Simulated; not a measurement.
# N2 on GaSb (110), part 2 of 4

This session takes GaSb and sets out to prepare the clean (110) slab, then compare the adsorption sites of N2.

DFT PBEsol, scalar-relativistic, plane waves, PAW. The steps go on from the part before.

## (4) Start: N2, top (Sb)

The COD entry's cell or inner coordinates are ideal or old and differ from later refinements, so a difference from it is no clean test against experiment.

File input.yaml:

```yaml
crystal:
  lattice:
    - [4.3212908972, 0.0, 0.0]
    - [0.0, 6.1112281938, 0.0]
    - [0.0, 0.0, 26.5819363458]
  atoms:
    - { symbol: Ga, position: [0.5, 0.5, 0.3197660204] }
    - { symbol: Sb, position: [0.0, 0.25, 0.3197660204] }
    - { symbol: Ga, position: [0.0, 0.0, 0.4010484906] }
    - { symbol: Sb, position: [0.5, 0.75, 0.4010484906] }
    - { symbol: Ga, position: [0.5, 0.5081490363, 0.4870682951] }
    - { symbol: Sb, position: [0.0, 0.2596050616, 0.4817025186] }
    - { symbol: Ga, position: [0.0, -0.059979405, 0.5466304048] }
    - { symbol: Sb, position: [0.5, 0.725725162, 0.5735451005] }
    - { symbol: "N", position: [0.5, 0.725725162, 0.6600700237] }
    - { symbol: "N", position: [0.5, 0.725725162, 0.7014515087] }
basis:
  ecutwfc: 420
kpoints:
  mp_grid: { grid: [7, 5, 1] }
hamiltonian:
  xc: pbesol
scf:
  occupations: { method: gaussian, width: 0.1 }
output:
  forces: true
  eigenvalues: true
relax:
  adjacent_minimum: "off"
  f_tol: 0.03
  max_steps: 70
  constraints: [{ sites: [0, 1, 2, 3] }]
efield:
  axis: 3
  dipole_correction: true
  ramp_width: 0.04
```

Started as:

```
dft run input.yaml --threads 2 --pin off --max-ram 5120MiB --backend cpu --events-out ev --progress --plain --runs-dir out
```

Log:

```text
Warning: RAYON_NUM_THREADS=2 ignored (pool sized by the plan → 2); use --threads N
Engine: dft, x86_64-unknown-linux-gnu
Pseudopotentials: kind: paw
Pseudopotential: Ga, paw, valence charge 13, recommended cutoff 420 eV (normal), Ga.paw
Pseudopotential: Sb, paw, valence charge 15, recommended cutoff 420 eV (normal), Sb.paw
Pseudopotential: N, paw, valence charge 5, recommended cutoff 420 eV (normal), N.paw
Functional definition: PBEsol
  exchange = pbesol_x
  correlation = pbesol_c
Crystal: 10 atoms, lattice volume = 701.986 Å³
Basis set: ecut = 420 eV, 13719 PW (Γ), exchange–correlation on 60×90×360 points (8 copies of the dense FFT grid, shifted against one another)
Bands: 74, of which v1, the nominal top of the filled ones, is band 61 counted from 1 (60 counted from 0)
Symmetry: 2 space group operations
Space group: Pm (ITA 6), of the structure as read, at distance tolerance 8.9e-5 Å
k-points: 12 of 35 (time reversal used)
Non-local potential: Ga, projectors of the file, l = 0: 2, l = 1: 2, l = 2: 3, l = 3: 1
Non-local potential: Sb, projectors of the file, l = 0: 2, l = 1: 2, l = 2: 2, l = 3: 2
Non-local potential: N, projectors of the file, l = 0: 2, l = 1: 2, l = 2: 1
PAW form: soft (Blöchl's): semilocal exchange-correlation on the pseudo side does not see the compensation charge
PAW frozen core: Ga, regenerated for the run's functional, and the local potential with it (the file was generated under x = pbe(κ = 0.804, μ = 0.2195149727645171), c = pbe(β = 0.06672455060314922))
PAW frozen core: Sb, regenerated for the run's functional, and the local potential with it (the file was generated under x = pbe(κ = 0.804, μ = 0.2195149727645171), c = pbe(β = 0.06672455060314922))
PAW frozen core: N, regenerated for the run's functional, and the local potential with it (the file was generated under x = pbe(κ = 0.804, μ = 0.2195149727645171), c = pbe(β = 0.06672455060314922))
PAW one-centre angular grid: Ga, 590 points (default); XC on 64 Gauss nodes
PAW one-centre angular grid: Sb, 590 points (default); XC on 64 Gauss nodes
PAW one-centre angular grid: N, 110 points (default); XC on 64 Gauss nodes
Initial density: superposition of atomic densities (neutral atoms: chi_scale 0, normalization atom), corrected by the library's trained network
Initial wavefunctions: pseudopotential atomic-orbital guess
Functional: x = pbesol(κ = 0.804, μ = 0.12345679012345678), c = pbesol(β = 0.046)
SCF iter   1: F=—  HF=-41359.637817 eV  |F-HF|=—  |Δ(HF+E_count)|=         —  Δρ=5.85e-3  dr2=1.90e0  ethr=1.77e-3  p=-0.209 e·Å  D=-5.39e-2 V/Å  ΔV_dip=1.43 eV  dr2_dipole=8.92e-1  V_vac-E_F(+/−)=6.13/4.70 eV  ⟨swp⟩=7.7  Hψ=3956  notcnv=0  defer=4
efield: sawtooth ramp at fractional position 0.9906 (placed from the atoms, in the widest stretch of the axis that holds none; the zero of the levels goes with the place), width 0.0400; the density the first Hamiltonian is built on has a dipole p = -0.209 e·Å; the dipole correction subtracts the counter field D = -5.39e-2 V/Å, which shifts the + side's vacuum level by +1.43 eV against the − side's; the planar-averaged density in the ramp window peaks in size at 1.3e-5 e/Å³
preconditioner: auto → Resta (q_TF=auto, 2.038 Å⁻¹)  ε∞=1.9  [insulator: Δε(μ)=0.336 eV  Ē_g=12.919 eV  σ=0.100 eV  W_gap=0.98  n_scr=108 (ndim 8)  ℏωp=12.5 eV  f_vac=0.599  D(μ)=0.15/eV (n_scr^D=0)  ε∞_Penn≈1.9  vacuum switching on, ρ_ref=1.2e-2 e/Å³]
SCF iter   2: F=—  HF=-41364.591230 eV  |F-HF|=—  |Δ(HF+E_count)|=    4.95e0  Δρ=5.32e-2  dr2=2.62e2  ethr=1.56e-3  p=0.619 e·Å  D=1.59e-1 V/Å  ΔV_dip=-4.24 eV  dr2_dipole=1.47e2  V_vac-E_F(+/−)=2.51/6.75 eV  ⟨swp⟩=4.6  Hψ=1816  notcnv=0  defer=72  recentre
preconditioner: auto → LDOS  [metal: Δε(μ)=0.004 eV  Ē_g=12.454 eV  σ=0.100 eV  W_gap=0.02  n_scr=108 (ndim 8)  ℏωp=12.5 eV  f_vac=0.598  D(μ)=8.65/eV (n_scr^D=36)  β→1.0]
SCF iter   3: F=—  HF=-41359.580703 eV  |F-HF|=—  |Δ(HF+E_count)|=    5.01e0  Δρ=5.39e-3  dr2=1.60e0  ethr=1.56e-3  p=-0.181 e·Å  D=-4.68e-2 V/Å  ΔV_dip=1.24 eV  dr2_dipole=7.22e-1  V_vac-E_F(+/−)=5.93/4.68 eV  ⟨swp⟩=3.7  Hψ=1718  notcnv=0  defer=57
SCF iter   4: F=—  HF=-41359.409200 eV  |F-HF|=—  |Δ(HF+E_count)|=   1.72e-1  Δρ=4.13e-3  dr2=7.81e-1  ethr=1.31e-3  p=-0.087 e·Å  D=-2.24e-2 V/Å  ΔV_dip=0.60 eV  dr2_dipole=2.76e-1  V_vac-E_F(+/−)=5.31/4.71 eV  ⟨swp⟩=2.1  Hψ=1076  notcnv=0  defer=43
SCF iter   5: F=—  HF=-41359.307748 eV  |F-HF|=—  |Δ(HF+E_count)|=   1.01e-1  Δρ=3.33e-3  dr2=4.04e-1  ethr=6.40e-4  p=-0.011 e·Å  D=-2.87e-3 V/Å  ΔV_dip=0.08 eV  dr2_dipole=6.93e-2  V_vac-E_F(+/−)=4.83/4.75 eV  ⟨swp⟩=2.0  Hψ=954  notcnv=0  defer=56
SCF iter   6: F=—  HF=-41359.330436 eV  |F-HF|=—  |Δ(HF+E_count)|=   2.27e-2  Δρ=7.88e-3  dr2=3.87e0  ethr=3.31e-4  p=0.277 e·Å  D=7.15e-2 V/Å  ΔV_dip=-1.90 eV  dr2_dipole=2.09e0  V_vac-E_F(+/−)=2.95/4.85 eV  ⟨swp⟩=3.3  Hψ=1567  notcnv=0  defer=89  recentre
SCF iter   7: F=—  HF=-41359.190879 eV  |F-HF|=—  |Δ(HF+E_count)|=   1.40e-1  Δρ=7.73e-4  dr2=2.55e-2  ethr=3.31e-4  p=0.116 e·Å  D=2.99e-2 V/Å  ΔV_dip=-0.79 eV  dr2_dipole=1.27e-2  V_vac-E_F(+/−)=3.85/4.64 eV  ⟨swp⟩=2.9  Hψ=1290  notcnv=0  defer=66
SCF iter   8: F=—  HF=-41359.200739 eV  |F-HF|=—  |Δ(HF+E_count)|=   9.86e-3  Δρ=1.64e-3  dr2=1.12e-1  ethr=2.09e-5  p=0.198 e·Å  D=5.11e-2 V/Å  ΔV_dip=-1.36 eV  dr2_dipole=4.88e-2  V_vac-E_F(+/−)=3.32/4.67 eV  ⟨swp⟩=2.2  Hψ=1536  notcnv=0  defer=67
SCF iter   9: F=—  HF=-41359.196949 eV  |F-HF|=—  |Δ(HF+E_count)|=   3.79e-3  Δρ=1.10e-3  dr2=8.38e-2  ethr=2.09e-5  p=0.198 e·Å  D=5.12e-2 V/Å  ΔV_dip=-1.36 eV  dr2_dipole=4.34e-2  V_vac-E_F(+/−)=3.32/4.68 eV  ⟨swp⟩=1.4  Hψ=849  notcnv=0  defer=67
SCF iter  10: F=—  HF=-41359.191209 eV  |F-HF|=—  |Δ(HF+E_count)|=   5.74e-3  Δρ=6.53e-4  dr2=2.32e-2  ethr=2.09e-5  p=0.183 e·Å  D=4.72e-2 V/Å  ΔV_dip=-1.25 eV  dr2_dipole=1.12e-2  V_vac-E_F(+/−)=3.40/4.65 eV  ⟨swp⟩=2.0  Hψ=824  notcnv=0  defer=67
SCF iter  11: F=—  HF=-41359.188309 eV  |F-HF|=—  |Δ(HF+E_count)|=   2.90e-3  Δρ=1.43e-4  dr2=1.99e-4  ethr=1.90e-5  p=0.160 e·Å  D=4.12e-2 V/Å  ΔV_dip=-1.09 eV  dr2_dipole=3.60e-8  V_vac-E_F(+/−)=3.54/4.64 eV  ⟨swp⟩=2.0  Hψ=961  notcnv=0  defer=67
SCF iter  12: F=—  HF=-41359.188383 eV  |F-HF|=—  |Δ(HF+E_count)|=   7.46e-5  Δρ=6.23e-5  dr2=1.87e-4  ethr=1.63e-7  p=0.164 e·Å  D=4.23e-2 V/Å  ΔV_dip=-1.12 eV  dr2_dipole=9.62e-5  V_vac-E_F(+/−)=3.51/4.64 eV  ⟨swp⟩=2.0  Hψ=1264  notcnv=0  defer=68
SCF iter  13: F=-41359.188358 eV  HF=-41359.188365 eV  |F-HF|=7.38e-6  |Δ(HF+E_count)|=   1.78e-5  Δρ=1.38e-5  dr2=5.63e-6  ethr=1.84e-8  p=0.162 e·Å  D=4.18e-2 V/Å  ΔV_dip=-1.11 eV  dr2_dipole=2.66e-6  V_vac-E_F(+/−)=3.52/4.63 eV  ⟨swp⟩=14.4  Hψ=4639  notcnv=0
SCF 1 converged in 13 iterations: F = -41359.188358 eV  dr2 = 5.63e-6
relax step   1: F+E_penalty+E_count = -41359.18835802 eV  Δ(F+E_penalty+E_count) = +0.000e0 eV  max|allowed force component| = 2.445e0 eV/Å  Δτ_max = 0.0000 Å  (13 SCF iters, dr2 threshold 2.25e-5 eV, accepted)
[... from here on, the SCF cycles and remarks between the steps are left out ...]
relax step   2: F+E_penalty+E_count = -41359.93598021 eV  Δ(F+E_penalty+E_count) = -7.476e-1 eV  max|allowed force component| = 2.417e0 eV/Å  Δτ_max = 0.1946 Å  (7 SCF iters, dr2 threshold 1.00e-4 eV, accepted)
relax step   3: F+E_penalty+E_count = -41360.20429821 eV  Δ(F+E_penalty+E_count) = -2.683e-1 eV  max|allowed force component| = 3.825e0 eV/Å  Δτ_max = 0.1950 Å  (7 SCF iters, dr2 threshold 1.00e-4 eV, accepted)
relax step   4: F+E_penalty+E_count = -41360.36645156 eV  Δ(F+E_penalty+E_count) = -1.622e-1 eV  max|allowed force component| = 2.301e0 eV/Å  Δτ_max = 0.2000 Å  (6 SCF iters, dr2 threshold 1.00e-4 eV, accepted)
relax step   5: F+E_penalty+E_count = -41360.46420031 eV  Δ(F+E_penalty+E_count) = -9.775e-2 eV  max|allowed force component| = 1.998e0 eV/Å  Δτ_max = 0.1947 Å  (7 SCF iters, dr2 threshold 1.00e-4 eV, accepted)
relax step   6: F+E_penalty+E_count = -41360.53048441 eV  Δ(F+E_penalty+E_count) = -6.628e-2 eV  max|allowed force component| = 9.906e-1 eV/Å  Δτ_max = 0.2000 Å  (7 SCF iters, dr2 threshold 1.00e-4 eV, accepted)
relax step   7: F+E_penalty+E_count = -41360.56656477 eV  Δ(F+E_penalty+E_count) = -3.608e-2 eV  max|allowed force component| = 4.242e-1 eV/Å  Δτ_max = 0.2000 Å  (7 SCF iters, dr2 threshold 1.00e-4 eV, accepted)
relax step   8: F+E_penalty+E_count = -41360.58368772 eV  Δ(F+E_penalty+E_count) = -1.712e-2 eV  max|allowed force component| = 2.594e-1 eV/Å  Δτ_max = 0.1937 Å  (7 SCF iters, dr2 threshold 3.30e-5 eV, accepted)
relax step   9: F+E_penalty+E_count = -41360.57788082 eV  Δ(F+E_penalty+E_count) = +5.807e-3 eV  max|allowed force component| = 1.329e0 eV/Å  Δτ_max = 0.1949 Å  (6 SCF iters, dr2 threshold 1.23e-5 eV, rejected (line search))
relax step  10: F+E_penalty+E_count = -41360.58881659 eV  Δ(F+E_penalty+E_count) = -5.129e-3 eV  max|allowed force component| = 1.336e-1 eV/Å  Δτ_max = 0.0975 Å  (10 SCF iters, accepted)
relax step  11: F+E_penalty+E_count = -41360.59180379 eV  Δ(F+E_penalty+E_count) = -2.987e-3 eV  max|allowed force component| = 1.097e-1 eV/Å  Δτ_max = 0.1000 Å  (8 SCF iters, dr2 threshold 4.73e-6 eV, accepted)
relax step  12: F+E_penalty+E_count = -41360.59313247 eV  Δ(F+E_penalty+E_count) = -1.329e-3 eV  max|allowed force component| = 7.931e-3 eV/Å  Δτ_max = 0.0809 Å  (8 SCF iters, dr2 threshold 3.19e-6 eV, accepted)
relax step  13: F+E_penalty+E_count = -41360.59313247 eV  Δ(F+E_penalty+E_count) = +4.460e-9 eV  max|allowed force component| = 7.911e-3 eV/Å  Δτ_max = 0.0000 Å  (2 SCF iters, accepted)
relax step  14: F+E_penalty+E_count = -41360.56474610 eV  Δ(F+E_penalty+E_count) = +2.839e-2 eV  max|allowed force component| = 2.276e0 eV/Å  Δτ_max = 0.1954 Å  (10 SCF iters, rejected (line search))
relax step  15: F+E_penalty+E_count = -41360.59276318 eV  Δ(F+E_penalty+E_count) = +3.693e-4 eV  max|allowed force component| = 3.834e-1 eV/Å  Δτ_max = 0.0971 Å  (10 SCF iters, rejected (line search))
relax step  16: F+E_penalty+E_count = -41360.59350560 eV  Δ(F+E_penalty+E_count) = -3.731e-4 eV  max|allowed force component| = 6.789e-2 eV/Å  Δτ_max = 0.0470 Å  (10 SCF iters, accepted)
relax step  17: F+E_penalty+E_count = -41360.59388678 eV  Δ(F+E_penalty+E_count) = -3.812e-4 eV  max|allowed force component| = 6.412e-2 eV/Å  Δτ_max = 0.0601 Å  (7 SCF iters, dr2 threshold 4.59e-6 eV, accepted)
relax step  18: F+E_penalty+E_count = -41360.59416859 eV  Δ(F+E_penalty+E_count) = -2.818e-4 eV  max|allowed force component| = 6.702e-2 eV/Å  Δτ_max = 0.1062 Å  (6 SCF iters, dr2 threshold 3.67e-6 eV, accepted)
relax step  19: F+E_penalty+E_count = -41360.59421476 eV  Δ(F+E_penalty+E_count) = -4.617e-5 eV  max|allowed force component| = 2.830e-3 eV/Å  Δτ_max = 0.0326 Å  (7 SCF iters, dr2 threshold 4.01e-6 eV, accepted)
relax step  20: F+E_penalty+E_count = -41360.59421473 eV  Δ(F+E_penalty+E_count) = +2.346e-8 eV  max|allowed force component| = 2.873e-3 eV/Å  Δτ_max = 0.0000 Å  (2 SCF iters, accepted)
SCF converged after 2 iterations
Free energy (F): -41360.594215 eV
Harris-Foulkes:  -41360.594215 eV  (|F-HF|=2.73e-8)
Internal energy: -41360.592793 eV  (E = F + TS)
E sigma→0 (E₀):  -41360.593504 eV
Entropy (-TS):   -0.001422 eV (-0.142 meV/atom)
Fermi energy:    -0.261553 eV
Dipole field:    D = 0.004587 V/Å  (p = 0.017794 e·Å, saw-weighted, corrected)
Work function:   Φ+ = 4.4147 eV   Φ− = 4.5366 eV
Levels:          The Fermi level and band energies are counted from a zero that moves with the ramp; work functions are not
--- Per-component energies (eV) ---
  E_band       = -2027.695710
  E_kinetic    = 1539.680057
  E_local      = -100346.598124  (includes V_loc(G=0)·N_el)
  E_nonlocal   = 3253.170907
  E_hartree    = 48968.965261
  E_xc         = -933.829613
  E_vxc        = -757.898579  (∫ρ·V_xc dr)
  E_paw        = -26038.204176  (= ΣΔE_a)
  E_vpaw       = -3654.615529  (= ΣTr[D̂ρ^β])
  E_aug_tail   = -0.000295  (compensation charges beyond the density's cutoff)
  E_efield     = 0.000041  (sawtooth field / dipole correction)
  E_vefield    = 0.666200  (∫n·V_field dr)
  E_ewald      = 32191.387612
  E_core_change = 4.835537  (= ΣΔE_core)
  E_smearing   = -0.001422  (= −TS)
  E_closure    = 0.000000  (closes the sum)
  Σ components = -41360.594215   (vs F -41360.594215, Δ=0.00e0)
--- Forces (eV/Å), atoms counted from 1 ---
  atom   1  Ga    -0.00000000    -0.69463917     1.05281009
  atom   2  Sb     0.00000000     0.05212007    -1.11781499
  atom   3  Ga     0.00000000     0.29240085     0.24427519
  atom   4  Sb     0.00000000     0.34918383    -0.17969911
  atom   5  Ga     0.00000000     0.00184781    -0.00044644
  atom   6  Sb     0.00000000    -0.00171852     0.00001998
  atom   7  Ga     0.00000000    -0.00162416     0.00076236
  atom   8  Sb    -0.00000000     0.00223591     0.00020795
  atom   9  N     -0.00000000    -0.00259414     0.00185036
  atom  10  N      0.00000000     0.00287305    -0.00208498
  max |Σ_I F_I| component: 1.20e-4 eV/Å
--- Band table (eV; the first three rows and the last of 12) ---
  k-point 0: bands = ["-28.9910", "-28.9818", "-28.9803", "-28.9794", "-28.9699", "-28.9655", "-28.9599", "-28.9544", "-28.9527", "-28.9376", "-28.6978", "-28.6750", "-28.6484", "-28.6277", "-28.6173", "-28.5122", "-28.5034", "-28.4034", "-28.3886", "-28.3637", "-24.0439", "-15.4452", "-15.3932", "-15.3796", "-15.3664", "-15.3570", "-15.3276", "-15.3259", "-15.3064", "-15.3041", "-15.2808", "-15.2772", "-15.2574", "-15.2485", "-15.2451", "-15.2413", "-15.1889", "-15.1790", "-15.1491", "-15.1302", "-15.1240", "-11.3911", "-10.4997", "-9.5438", "-9.3356", "-9.1708", "-7.5422", "-7.4718", "-6.7913", "-6.1597", "-5.8734", "-4.3773", "-3.3206", "-3.0403", "-2.5287", "-2.5194", "-1.7573", "-1.4822", "-0.8587", "-0.7878", "-0.3585", "0.1574", "0.8323", "1.2529", "1.4635", "1.8941", "2.0949", "2.1280", "2.2925", "2.6781", "2.9947", "3.3851", "3.7011", "3.8296"]
[... 3 lines left out ...]
--- Relaxed structure (20 steps of the walk, 17 accepted, 0 SCFs on fresh bases) ---
  F+E_penalty+E_count = -41360.59421473 eV   max|allowed force component| = 2.873e-3 eV/Å
  atoms:
    - { symbol: Ga, position: [0.49999999999999994, 0.5, 0.31976602039999996] }
    - { symbol: Sb, position: [0.0, 0.25, 0.31976602039999996] }
    - { symbol: Ga, position: [0.0, 0.0, 0.4010484905999999] }
    - { symbol: Sb, position: [0.49999999999999994, 0.75, 0.4010484905999999] }
    - { symbol: Ga, position: [0.49999999999999994, 0.5070550330953869, 0.48697407430225725] }
    - { symbol: Sb, position: [-1.6918208410261556e-19, 0.2585275321642884, 0.48186451135100505] }
    - { symbol: Ga, position: [-1.0154050725768924e-19, -0.060626121737576553, 0.5468105720366366] }
    - { symbol: Sb, position: [0.49999999999999994, 0.7245261105998315, 0.573512026740519] }
    - { symbol: N, position: [0.49999999999999994, 0.8472055695050432, 0.7236945230812639] }
    - { symbol: N, position: [0.49999999999999994, 0.7157189132046958, 0.7519633621467265] }
```

It took 3.7 min on 2 threads of AMD EPYC 9R45 (Zen 5), shared host; peak memory 1.4 GiB.

The steps of the relaxation:

```csv
step,energy from step 1 (eV/cell),largest force component (eV/Å)
1,0.0000,2.4451
2,-0.7476,2.4171
3,-1.0159,3.8251
4,-1.1781,2.3014
5,-1.2758,1.9982
6,-1.3421,0.9906
7,-1.3782,0.4242
8,-1.3953,0.2594
9,-1.3895,1.3290
10,-1.4005,0.1336
11,-1.4034,0.1097
12,-1.4048,0.0079
13,-1.4048,0.0079
14,-1.3764,2.2764
15,-1.4044,0.3834
16,-1.4051,0.0679
17,-1.4055,0.0641
18,-1.4058,0.0670
19,-1.4059,0.0028
20,-1.4059,0.0029
```

Step 1 is the start. Steps 9, 14, 15 were tried and not accepted.

From the log: work function 4.41 eV (top face), 4.54 eV (bottom face); gap on the mesh 0.22 eV, too small against the smearing to count; dipole along +c 0.018 e·Å per cell.

Plane-averaged electrostatic potential energy of an electron across the slab, counted from the Fermi level:

z (Å), V (eV) and a bar:
```
     2.66       4.54 ##############################
     3.25       4.54 ##############################
     3.54       4.54 ##############################
     4.13       4.54 ##############################
     4.43       4.54 ##############################
     5.02       4.53 ##############################
     5.61       4.51 ##############################
     5.91       4.49 ##############################
     6.50       4.33 #############################
     6.79       4.09 #############################
     7.38       2.52 #######################
     7.97      -2.38 #######
     8.27      -3.92 ##
     8.86      -3.60 ###
     9.16      -1.87 #########
     9.75      -0.07 ###############
    10.04      -2.14 ########
    10.63      -4.42 #
    11.22      -2.59 #######
    11.52      -0.44 ##############
    12.11      -1.19 ###########
    12.40      -3.27 ####
    13.00      -4.64 
    13.59      -2.23 ########
    13.88      -1.01 ############
    14.47      -2.55 #######
    14.77      -3.51 ####
    15.36      -2.29 ########
    15.95       0.78 ##################
    16.24       2.53 #######################
    16.84       4.02 ############################
    17.13       4.23 #############################
    17.72       4.35 #############################
    18.31       4.14 #############################
    18.61       3.53 ###########################
    19.20       0.70 #################
    19.49       0.28 ################
    20.08       0.86 ##################
    20.38       2.29 #######################
    20.97       4.20 #############################
    21.56       4.39 ##############################
    21.86       4.41 ##############################
    22.45       4.41 ##############################
    22.74       4.41 ##############################
    23.33       4.41 ##############################
    23.92       4.41 ##############################
    24.22       4.41 ##############################
    24.81       4.41 ##############################
    25.11       4.41 ##############################
    25.70       4.41 ##############################
```

(Part 2 of 4 ends here.)
